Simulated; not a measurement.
# CH3BFNO: inputs that go wrong

Aim: try 3 inputs for CH3BFNO as typed, read how each ends, and find what has to change.

Computed with an electronic-structure code, Gaussian basis. Level: the settings change from run to run.

### 1 The geometry

The geometry comes from an earlier relaxation with PBE0-D4 in a triple-zeta def2 set; it is a stationary point, not always the lowest conformer.

8 atoms, charge 0, spin multiplicity 1.

Atoms are counted from 1 here; the program's logs count them from 0.

Bond lengths: N1–C2 1.387 Å, N1–H6 1.009 Å, N1–H7 1.013 Å, C2–F3 1.372 Å, C2–B4 1.510 Å, C2–O5 1.462 Å, B4–O5 1.335 Å, B4–H8 1.182 Å. Angles: C2–N1–H6 112.2°, C2–N1–H7 112.6°, H6–N1–H7 110.3°, N1–C2–F3 113.8°, N1–C2–B4 127.1°, N1–C2–O5 115.3°, F3–C2–B4 118.6°, F3–C2–O5 108.3°, B4–C2–O5 53.3°, C2–B4–O5 61.5°, C2–B4–H8 160.7°, O5–B4–H8 137.7°, C2–O5–B4 65.2°.

### 2 Attempt 1

The input, in.yaml:

```yaml
crystal:
  periodic: [false, false, false]
  atoms:
    - {symbol: N, position_ang: [-0.430979, 1.148428, 0.184566]}
    - {symbol: C, position_ang: [0.054091, -0.061219, -0.289630]}
    - {symbol: F, position_ang: [0.122120, -0.132661, -1.658333]}
    - {symbol: B, position_ang: [0.337562, -1.307218, 0.515117]}
    - {symbol: O, position_ang: [-1.139473, 1.170071, 0.261366]}
    - {symbol: H, position_ang: [-1.439473, 1.170071, 0.211366]}
    - {symbol: H, position_ang: [-0.075323, 1.941583, -0.336157]}
    - {symbol: H, position_ang: [0.177185, -2.343131, 1.061940]}
basis:
  gaussian: {orbitals: aug-pcseg-2, nuclear_model: gaussian}
hamiltonian: {xc: {name: SVWN5}}
output: {forces: true}
```

Command:

```bash
> dft run in.yaml --threads 2 --pin off --events-out ev --progress --plain --max-ram 4352MiB
```

The program printed, cut to the lines that bear on the results:

```text
Functional definition: SVWN5
  name "SVWN5"
  cite "Dirac, Proc. Camb. Phil. Soc. 26, 376 (1930) doi:10.1017/S0305004100016108"
  cite "Slater, Phys. Rev. 81, 385 (1951) doi:10.1103/PhysRev.81.385"
  cite "Vosko, Wilk & Nusair, Can. J. Phys. 58, 1200 (1980) doi:10.1139/p80-159"
[...]
1157 factors; their error is unknown
[...]
mean field -7809.11699334 eV, -286.9797562958 hartree, gradient 1.6e-5 eV, S^2 0.000000; 1 other end points of the search recorded, 0 dependent functions left out
[...]
reference -7809.11706527 eV, -286.9797589391 hartree; 19, 19 occupied and 280, 280 virtual orbitals, 1157 factors
Total energy: -7809.11706527 eV, -286.9797589391 hartree
Atom 0 at    -0.430979     1.148428     0.184566 Å, force   279.965252   -10.741362   -31.553206 eV/Å
Atom 1 at     0.054091    -0.061219    -0.289630 Å, force     5.677106    -6.963963     0.905489 eV/Å
Atom 2 at     0.122120    -0.132661    -1.658333 Å, force    -0.017367    -0.059402    -1.950872 eV/Å
Atom 3 at     0.337562    -1.307218     0.515117 Å, force    -1.018479     3.453683    -1.633395 eV/Å
Atom 4 at    -1.139473     1.170071     0.261366 Å, force   475.809585    11.841656   165.003855 eV/Å
Atom 5 at    -1.439473     1.170071     0.211366 Å, force  -766.562850    -0.999931  -128.602108 eV/Å
Atom 6 at    -0.075323     1.941583    -0.336157 Å, force     5.878267     3.500395    -2.378838 eV/Å
Atom 7 at     0.177185    -2.343131     1.061940 Å, force     0.268484    -0.031077     0.209076 eV/Å
Dipole moment:    -0.826663     0.740217     0.243831 e Å
```

It took 8.5 s on 2 threads of AMD EPYC 7B13, shared host; peak memory 0.84 GiB.

Diagnosis: It ended without an error, which proves nothing about the input. One atom was put on top of another. The shortest distance is 0.30 Å (O5–H6), against 1.01 Å in the relaxed molecule. Its energy is no property of the relaxed molecule. Cure: restore the atom's position.

### 3 Attempt 2

The input, in.yaml:

```yaml
crystal:
  periodic: [false, false, false]
  atoms:
    - {symbol: N, position_ang: [-0.430979, 1.148428, 0.184566]}
    - {symbol: C, position_ang: [0.054091, -0.061219, -0.289630]}
    - {symbol: F, position_ang: [0.122120, -0.132661, -1.658333]}
    - {symbol: B, position_ang: [0.337562, -1.307218, 0.515117]}
    - {symbol: O, position_ang: [1.346918, -0.472953, 0.255331]}
    - {symbol: H, position_ang: [-1.439473, 1.170071, 0.211366]}
    - {symbol: H, position_ang: [-0.075323, 1.941583, -0.336157]}
    - {symbol: H, position_ang: [0.177185, -2.343131, 1.061940]}
basis:
  gaussian: {orbitals: def2-mTZVP}
magnetization: {spin_polarized: true, initial_magnetization: 2}
hamiltonian: {xc: {name: r2SCAN0}, dispersion: d3bj}
multiplicity: 3
output: {forces: true}
```

Launched as before.

The program printed:

```text
Error: YAML parse error: error: line 16 column 1: unknown field `multiplicity`, expected one of crystal, accuracy, basis, kpoints, hamiltonian, magnetization, projection, total_charge, correlation, batch, efield, external_charges, scf, relax, neb, saddle, md, ramp, phonons, dielectric, real_time, elastic, magnetic_configurations, gw, evaluate, workflow, output, checkpoint, execution
  --> <input>:16:1
   |
14 | magnetization: {spin_polarized: true, initial_magnetization: 2}
15 | hamiltonian: {xc: {name: r2SCAN0}, dispersion: d3bj}
16 | multiplicity: 3
   | ^ unknown field `multiplicity`, expected one of crystal, accuracy, basis, kpoints, hamiltonian, magnetization, projection, total_charge, correlation, batch, efield, external_charges, scf, relax, neb, saddle, md, ramp, phonons, dielectric, real_time, elastic, magnetic_configurations, gw, evaluate, workflow, output, checkpoint, execution
17 | output: {forces: true}
   |
```

It took 0.05 s on 2 threads of AMD EPYC 7B13, shared host.

What is wrong: Refused before any calculation. The input holds a key that doesn't belong there. It also asks for charge 0 and multiplicity 3, another species or state than the molecule above. Cure: remove the key, or spell it as the input reference has it, and set charge and spin to those of the species named.

### 4 Attempt 3

The input, in.yaml:

```yaml
crystal:
  periodic: [false, false, false]
  atoms:
    - {symbol: N, position_ang: [-0.948155, 2.526541, 0.406046]}
    - {symbol: C, position_ang: [0.118999, -0.134682, -0.637187]}
    - {symbol: F, position_ang: [0.268664, -0.291855, -3.648332]}
    - {symbol: B, position_ang: [0.742636, -2.875879, 1.133258]}
    - {symbol: O, position_ang: [2.963219, -1.040496, 0.561729]}
    - {symbol: H, position_ang: [-3.166841, 2.574155, 0.465005]}
    - {symbol: H, position_ang: [-0.165710, 4.271483, -0.739545]}
    - {symbol: H, position_ang: [0.389808, -5.154888, 2.336268]}
basis:
  gaussian: {orbitals: aug-pcseg-2, final_grid: {core_spheres: 5, valence_spheres: 4, degree: 11}, point_charges: [{charge: 2.00, position_ang: [5.700, -0.017, -0.713]}]}
hamiltonian: {xc: {name: PBE}, pseudopotentials: {relativity: scalar}}
output: {forces: true}
```

Launched as before.

The program printed, cut to the lines that bear on the results:

```text
Functional definition: PBE
  name "PBE"
  cite "Perdew, Burke & Ernzerhof, Phys. Rev. Lett. 77, 3865 (1996) doi:10.1103/PhysRevLett.77.3865"
  parent pbe
[...]
1157 factors; their error is unknown
[...]
a density is far from that of the atoms, so the factors are made again for it
1899 factors; integrals over basis functions are off by at most 1.0e-3 eV
mean field -7985.61050830 eV, -293.4657733389 hartree, gradient 4.0e-6 eV, S^2 0.000000; 0 other end points of the search recorded, 0 dependent functions left out
[...]
reference -7985.61066621 eV, -293.4657791418 hartree; 19, 19 occupied and 280, 280 virtual orbitals, 1899 factors
Total energy: -7985.61066621 eV, -293.4657791418 hartree
Relativity: scalar
Atom 0 at    -0.948155     2.526541     0.406046 Å, force    -1.068025     0.998100    -1.362061 eV/Å
Atom 1 at     0.118999    -0.134682    -0.637187 Å, force     0.604480     0.392782    -0.417518 eV/Å
Atom 2 at     0.268664    -0.291855    -3.648332 Å, force     0.009706     0.089262     1.262583 eV/Å
Atom 3 at     0.742636    -2.875879     1.133258 Å, force     0.810391    -0.060355     0.154206 eV/Å
Atom 4 at     2.963219    -1.040496     0.561729 Å, force     2.468420     0.836329    -2.101221 eV/Å
Atom 5 at    -3.166841     2.574155     0.465005 Å, force     2.385484     0.056243    -0.163922 eV/Å
Atom 6 at    -0.165710     4.271483    -0.739545 Å, force    -0.993989    -1.852344     1.173377 eV/Å
Atom 7 at     0.389808    -5.154888     2.336268 Å, force     0.123801     1.019874    -0.488527 eV/Å
Dipole moment:    -5.794723    -0.286791     1.674890 e Å
```

It took 56 s on 2 threads of AMD EPYC 7B13, shared host; peak memory 0.93 GiB.

**Diagnosis.** The run converged, but a converged run isn't a right one. The geometry is stretched to more than twice its size. The shortest distance is 2.22 Å (N1–H6), against 1.01 Å in the relaxed molecule. Its energy is no property of the relaxed molecule. Fix: use the relaxed coordinates, and remove the point charge.

### 5 How the tries ended

```csv
attempt,level,ended,cause,time
1,SVWN5/aug-pcseg-2,converged,one atom was put on top of another,8.5 s
2,r2SCAN0/def2-mTZVP,refused,the input holds a key that doesn't belong there,0.05 s
3,PBE/aug-pcseg-2,converged,the geometry is stretched to more than twice its size,56 s
```

**Reading.** 2 converged, 1 refused. A refusal costs next to no computing time. The dangerous case is the input that converges on a wrong geometry, charge, spin, basis or grid: often only a look at the input shows it.
